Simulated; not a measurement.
# BeSeO4: one candidate of a structure search, part 3 of 3

Where does this trial cell of BeSeO4 go when cell and atoms are let free?

DFT PBE, scalar-relativistic, plane waves, PAW.

## (7) Variant: eigensolver.kind davidson

The input, input.yaml:

```yaml
crystal:
  lattice:
    - [0.0, 3.1137867689, 3.1137867689]
    - [3.1137867689, 0.0, 3.1137867689]
    - [3.1137867689, 3.1137867689, 0.0]
  atoms:
    - { symbol: Be, position: [0.0, 0.0, 0.0] }
    - { symbol: Se, position: [0.75, 0.75, 0.75], spin: 0.18 }
    - { symbol: O, position: [0.3716766851, 0.3716766851, 0.3716766851], spin: 0.59 }
    - { symbol: O, position: [0.8849699446, 0.3716766851, 0.3716766851], spin: 0.59 }
    - { symbol: O, position: [0.3716766851, 0.3716766851, 0.8849699446], spin: 0.59 }
    - { symbol: O, position: [0.3716766851, 0.8849699446, 0.3716766851], spin: 0.59 }
basis:
  ecutwfc: 420
kpoints:
  mp_grid: { grid: [10, 10, 10] }
hamiltonian:
  xc: pbe
scf:
  occupations: { method: gaussian, width: 0.1 }
  eigensolver: { kind: davidson }
output:
  forces: true
  eigenvalues: true
  stress: true
magnetization:
  spin_polarized: true
```

On the command line:

```
> dft run input.yaml --threads 1 --pin off --max-ram 2560MiB --backend cpu --events-out ev --progress --plain --runs-dir out
```

The program printed:

```text
Warning: RAYON_NUM_THREADS=1 ignored (pool sized by the plan → 1); use --threads N
Engine: dft, x86_64-unknown-linux-gnu
Pseudopotentials: kind: paw
Pseudopotential: Be, paw, valence charge 2, recommended cutoff 420 eV (normal), Be.paw
Pseudopotential: Se, paw, valence charge 16, recommended cutoff 420 eV (normal), Se.paw
Pseudopotential: O, paw, valence charge 6, recommended cutoff 420 eV (normal), O.paw
Functional definition: PBE
  parameter kappa = 0.804
  parameter beta = 0.06672455060314922
  exchange = pbe_x(kappa = kappa, mu = beta*pi^2/3)
  correlation = pbe_c(beta = beta)
Crystal: 6 atoms, lattice volume = 60.380 Å³
Basis set: ecut = 420 eV, 1243 PW (Γ), exchange–correlation on 60×60×60 points (8 copies of the dense FFT grid, shifted against one another)
Bands: 29, of which v1, the nominal top of the filled ones, is band 21 counted from 1 (20 counted from 0)
Symmetry: 24 space group operations
Space group: F-43m (ITA 216), of the structure as read, at distance tolerance 3.9e-5 Å
Magnetic group: BNS 216.74 (UNI 1576), of the structure as read, at distance tolerance 3.9e-5 Å
k-points: 47 of 1000 (time reversal used)
Non-local potential: Be, projectors of the file, l = 0: 2, l = 1: 2, l = 2: 1
Non-local potential: Se, projectors of the file, l = 0: 2, l = 1: 2, l = 2: 3, l = 3: 1
Non-local potential: O, projectors of the file, l = 0: 2, l = 1: 2, l = 2: 1
PAW form: soft (Blöchl's): semilocal exchange-correlation on the pseudo side does not see the compensation charge
PAW one-centre angular grid: Be, 110 points (default); XC on 64 Gauss nodes
PAW one-centre angular grid: Se, 590 points (default); XC on 64 Gauss nodes
PAW one-centre angular grid: O, 110 points (default); XC on 64 Gauss nodes
Initial density: superposition of atomic densities (chi_scale 0.1, normalization cell, long waves kept (reshape's long-wave potential 0.04 eV rms))
Starting moments: Σ|m| = 2.54 μB on 5 of 6 sites
Initial wavefunctions: pseudopotential atomic-orbital guess
Functional: x = pbe(κ = 0.804, μ = 0.2195149727645171), c = pbe(β = 0.06672455060314922)
iter 1 solved again at ethr=9.25e-3 eV; its pass at ethr=1.00e-1 eV (dr2=3.89e0 eV) is discarded
SCF iter   1: F=—  HF=-7813.823117 eV  |F-HF|=—  |Δ(HF+E_count)|=         —  Δρ=4.25e-2 (↑4.25e-2 ↓3.80e-2)  dr2=3.92e0  dr2_m=8.30e-2  M=2.101 μB ∫|m|=2.137 μB  β_m=0.30  ethr=9.25e-3  ⟨swp⟩=2.0  Hψ=13148  notcnv=0
preconditioner: auto → Kerker (q_TF=auto, 2.568 Å⁻¹)  [metal: Δε(μ)=0.026 eV  Ē_g=10.631 eV  σ=0.100 eV  W_gap=0.15  n_scr=14 (ndim 8)  ℏωp=27.0 eV  f_vac=0.000  D(μ)=3.76/eV (n_scr^D=50)]
spin=Collinear: Kerker preconditioning applied to the charge; magnetization (m = ρ↑ − ρ↓) channel mixes plain (no charge-response kernel on spin).
SCF iter   2: F=—  HF=-7813.275461 eV  |F-HF|=—  |Δ(HF+E_count)|=   5.48e-1  Δρ=2.42e-2 (↑1.99e-2 ↓2.42e-2)  dr2=9.09e-1  dr2_m=3.63e-2  M=1.992 μB ∫|m|=2.032 μB  β_m=0.30  ethr=9.25e-3  ⟨swp⟩=2.0  Hψ=5452  notcnv=0
spin-set hold released at iteration 2 (site moments show no strong build): the magnetisation degrees of freedom join the quasi-Newton model from the next iteration; the mixer history was kept
SCF iter   3: F=—  HF=-7813.095699 eV  |F-HF|=—  |Δ(HF+E_count)|=   1.80e-1  Δρ=1.56e-2 (↑8.03e-3 ↓1.56e-2)  dr2=2.31e-1  dr2_m=2.00e-2  M=1.932 μB ∫|m|=1.978 μB  β_m=0.24  ethr=2.16e-3  ⟨swp⟩=2.1  Hψ=5452  notcnv=0
SCF iter   4: F=—  HF=-7813.019295 eV  |F-HF|=—  |Δ(HF+E_count)|=   7.64e-2  Δρ=6.63e-3 (↑3.76e-3 ↓6.63e-3)  dr2=3.58e-2  dr2_m=7.10e-3  M=1.941 μB ∫|m|=1.990 μB  β_m=0.52  ethr=5.50e-4  ⟨swp⟩=3.0  Hψ=5742  notcnv=0
SCF iter   5: F=—  HF=-7813.021844 eV  |F-HF|=—  |Δ(HF+E_count)|=   2.55e-3  Δρ=4.29e-3 (↑4.29e-3 ↓3.99e-3)  dr2=4.84e-2  dr2_m=1.20e-3  M=1.877 μB ∫|m|=1.936 μB  β_m=0.65  ethr=8.52e-5  ⟨swp⟩=3.0  Hψ=6446  notcnv=0
iter 6 solved again at ethr=2.86e-6 eV; its pass at ethr=8.52e-5 eV (dr2=1.20e-3 eV) is discarded
SCF iter   6: F=—  HF=-7813.015671 eV  |F-HF|=—  |Δ(HF+E_count)|=   6.17e-3  Δρ=8.86e-4 (↑6.66e-4 ↓8.86e-4)  dr2=1.16e-3  dr2_m=2.06e-4  M=1.866 μB ∫|m|=1.927 μB  β_m=0.82  ethr=2.86e-6  ⟨swp⟩=2.6  Hψ=9672  notcnv=0
SCF iter   7: F=—  HF=-7813.015692 eV  |F-HF|=—  |Δ(HF+E_count)|=   2.14e-5  Δρ=8.09e-4 (↑2.46e-4 ↓8.09e-4)  dr2=4.40e-4  dr2_m=1.19e-4  M=1.835 μB ∫|m|=1.897 μB  β_m=0.91  ethr=2.76e-6  ⟨swp⟩=3.0  Hψ=5240  notcnv=0
SCF iter   8: F=—  HF=-7813.015742 eV  |F-HF|=—  |Δ(HF+E_count)|=   4.98e-5  Δρ=4.36e-4 (↑3.76e-4 ↓4.36e-4)  dr2=2.43e-5  dr2_m=8.77e-5  M=1.811 μB ∫|m|=1.871 μB  β_m=0.96  ethr=1.05e-6  ⟨swp⟩=3.0  Hψ=5539  notcnv=0
SCF iter   9: F=—  HF=-7813.015871 eV  |F-HF|=—  |Δ(HF+E_count)|=   1.29e-4  Δρ=5.32e-4 (↑5.32e-4 ↓1.40e-4)  dr2=1.91e-4  dr2_m=4.98e-5  M=1.775 μB ∫|m|=1.834 μB  β_m=0.82  ethr=5.79e-8  ⟨swp⟩=4.0  Hψ=7888  notcnv=0
SCF iter  10: F=—  HF=-7813.016030 eV  |F-HF|=—  |Δ(HF+E_count)|=   1.59e-4  Δρ=2.13e-4 (↑1.72e-4 ↓2.13e-4)  dr2=9.30e-6  dr2_m=1.75e-5  M=1.695 μB ∫|m|=1.751 μB  β_m=0.66  ethr=5.79e-8  ⟨swp⟩=4.0  Hψ=7656  notcnv=0
SCF iter  11: F=—  HF=-7813.016114 eV  |F-HF|=—  |Δ(HF+E_count)|=   8.42e-5  Δρ=9.24e-5 (↑8.30e-5 ↓9.24e-5)  dr2=3.55e-6  dr2_m=3.56e-6  M=1.616 μB ∫|m|=1.669 μB  β_m=0.99  ethr=2.21e-8  ⟨swp⟩=4.0  Hψ=8000  notcnv=0
SCF iter  12: F=—  HF=-7813.016125 eV  |F-HF|=—  |Δ(HF+E_count)|=   1.13e-5  Δρ=4.15e-5 (↑3.94e-5 ↓4.15e-5)  dr2=9.59e-7  dr2_m=7.65e-7  M=1.575 μB ∫|m|=1.626 μB  β_m=0.99  ethr=8.44e-9  ⟨swp⟩=4.0  Hψ=7689  notcnv=0
SCF iter  13: F=—  HF=-7813.016126 eV  |F-HF|=—  |Δ(HF+E_count)|=   4.88e-7  Δρ=9.70e-6 (↑9.70e-6 ↓8.03e-6)  dr2=2.42e-8  dr2_m=3.70e-8  M=1.569 μB ∫|m|=1.620 μB  β_m=1.00  ethr=2.28e-9  ⟨swp⟩=3.5  Hψ=6743  notcnv=0
SCF iter  14: F=-7813.016126 eV  HF=-7813.016126 eV  |F-HF|=2.44e-9  |Δ(HF+E_count)|=   1.70e-7  Δρ=1.63e-6 (↑1.03e-6 ↓1.63e-6)  dr2=3.26e-9  dr2_m=3.26e-10  M=1.574 μB ∫|m|=1.625 μB  ethr=5.76e-11  ⟨swp⟩=4.0  Hψ=8041  notcnv=0
SCF 1 converged in 14 iterations: F = -7813.016126 eV  dr2 = 3.26e-9
  Residual-converged pass: ⟨swp⟩=2.0  Hψ=3898  notcnv=0  max |occ|·‖R‖ = 6.6e-6 eV (tolerance 6.7e-6 eV)  dr2=3.26e-9  dr2_m=3.27e-10  dr2_onsite=9.01e-10  max |Δocc| = 2.6e-9
SCF converged after 14 iterations
Magnetization: 1.5735 μB (21.7868 up, 20.2132 down)
Absolute magnetization: 1.6194 μB (∫|ρ↑−ρ↓|, with the PAW one-centre terms)
Spin contamination: 0.0122 ħ² per cell (⟨S²⟩ above its minimum at these occupations)
Per-site moments (μB) at R_I (Å): [(-0.012651881288044911, 1.0625246566486275), (0.09417181319223185, 1.0676722872431401), (0.3533799308392836, 0.8840873582397532), (0.35337993083928354, 0.8840873582397532), (0.35337993083928354, 0.8840873582397532), (0.3533799308392834, 0.8840873582397532)]
Free energy (F): -7813.016126 eV
Harris-Foulkes:  -7813.016126 eV  (|F-HF|=2.44e-9)
Internal energy: -7812.987369 eV  (E = F + TS)
E sigma→0 (E₀):  -7813.001748 eV
Entropy (-TS):   -0.028757 eV (-4.793 meV/atom)
Fermi energy:    8.133716 eV
--- Per-component energies (eV) ---
  E_band       = -387.831541
  E_kinetic    = 807.891912
  E_local      = -3384.843822  (includes V_loc(G=0)·N_el)
  E_nonlocal   = -394.398371
  E_hartree    = 1493.142801
  E_xc         = -409.174918
  E_vxc        = -482.623990  (∫ρ·V_xc dr)
  E_paw        = -2597.018438  (= ΣΔE_a)
  E_vpaw       = 79.849696  (= ΣTr[D̂ρ^β])
  E_aug_tail   = 0.008042  (compensation charges beyond the density's cutoff)
  E_ewald      = -3328.594574
  E_smearing   = -0.028757  (= −TS)
  E_closure    = 0.000000  (closes the sum)
  Σ components = -7813.016126   (vs F -7813.016126, Δ=0.00e0)
--- Forces (eV/Å), atoms counted from 1 ---
  atom   1  Be    -0.00000000     0.00000000     0.00000000
  atom   2  Se    -0.00000000     0.00000000    -0.00000000
  atom   3  O     -0.00032130    -0.00032130    -0.00032130
  atom   4  O     -0.00032130     0.00032130     0.00032130
  atom   5  O      0.00032130     0.00032130    -0.00032130
  atom   6  O      0.00032130    -0.00032130     0.00032130
  max |Σ_I F_I| component: 1.94e-16 eV/Å
--- Stress (GPa, compression-positive) ---
        0.001974      -0.000000       0.000000
        0.000000       0.001974      -0.000000
        0.000000      -0.000000       0.001974
  P = ⅓ Tr σ = 0.0020 GPa (0.020 kbar)
--- Band table (eV; the first three rows and the last of 94) ---
  k-point 0 ↑: bands = ["-40.9926", "-40.9926", "-40.9926", "-40.9896", "-40.9896", "-12.6505", "-8.6358", "-8.6358", "-8.6358", "-4.4396", "0.9071", "1.9391", "1.9391", "1.9391", "3.8708", "3.8708", "6.5494", "6.5494", "6.5494", "7.8363", "7.8363", "7.8363", "8.7678", "8.7678", "8.7678", "9.7541", "14.5476", "14.5476", "14.5476"]
  k-point 1 ↑: bands = ["-40.9926", "-40.9926", "-40.9926", "-40.9896", "-40.9896", "-12.5890", "-8.7521", "-8.6420", "-8.6420", "-4.4976", "0.9988", "1.9890", "1.9890", "2.0982", "3.7651", "3.7651", "6.4291", "6.7756", "6.7756", "7.7278", "7.7278", "7.8389", "8.5456", "8.7577", "8.7577", "10.1494", "14.3223", "14.5229", "14.5229"]
  k-point 2 ↑: bands = ["-40.9926", "-40.9926", "-40.9926", "-40.9896", "-40.9896", "-12.4108", "-9.0715", "-8.6581", "-8.6581", "-4.6348", "1.2205", "2.0791", "2.0791", "2.5322", "3.6403", "3.6403", "6.2421", "7.1259", "7.1259", "7.5526", "7.5526", "7.8460", "8.0256", "8.7590", "8.7590", "10.9709", "13.8337", "14.4630", "14.4630"]
  k-point 46 ↓: bands = ["-40.9744", "-40.9743", "-40.9743", "-40.9719", "-40.9719", "-10.4954", "-9.9933", "-8.3620", "-8.2100", "-5.0195", "1.7033", "2.7683", "3.3226", "4.8526", "5.1084", "5.4701", "5.5809", "5.6476", "7.2476", "7.3168", "8.5702", "8.7419", "8.8426", "9.1214", "9.4919", "11.5542", "14.0424", "14.2640", "14.8731"]
```

Run time: 64 s. Hardware: 1 thread of AMD EPYC 7R43 (Zen 3), shared host; peak memory 0.44 GiB.

| run | ending | energy change | pressure (GPa) | gap (eV) | abs. moment (μB) | force (eV/Å) | cycles | time |
| --- | --- | --- | --- | --- | --- | --- | --- | --- |
| step 6 | converged | 0 | 0.0 | 0.00 | 1.62 | 0.00 | - | 3.8 min |
| variant | converged | 0.0 meV/atom | 0.0 | 0.00 | 1.62 | 0.00 | 14 | 64 s |

The changed solver doesn't alter the result here (within 0.5 meV/atom).

## (8) Results

The summary covers parts 1 to 3. Changes of volume or cell count from the first structure of part 1.

```
                                                              quantity                                                                      value
                                symmetry at the end (tolerance 0.05 Å)                                                space group F-43m (No. 216)
                                                     conventional cell  a = 6.228 Å, b = 6.228 Å, c = 6.228 Å, α = 90.00°, β = 90.00°, γ = 90.00°
                                                                volume                                                              10.06 Å³/atom
energy over the elements (uncorrected; H, N, O, F and Cl as molecules)                                                              +1.45 eV/atom
                                                       gap on the mesh                                                               none (metal)
                                                          total moment                                                               1.57 μB/cell
```

The space group F-43m (No. 216) is kept, and the volume per atom shrinks by 22.3 % from the first guess. With a positive formation energy it can't be a ground state. No finished test with a distortion of lower symmetry is shown, so the end may be a saddle point. Other magnetic orders were not searched.
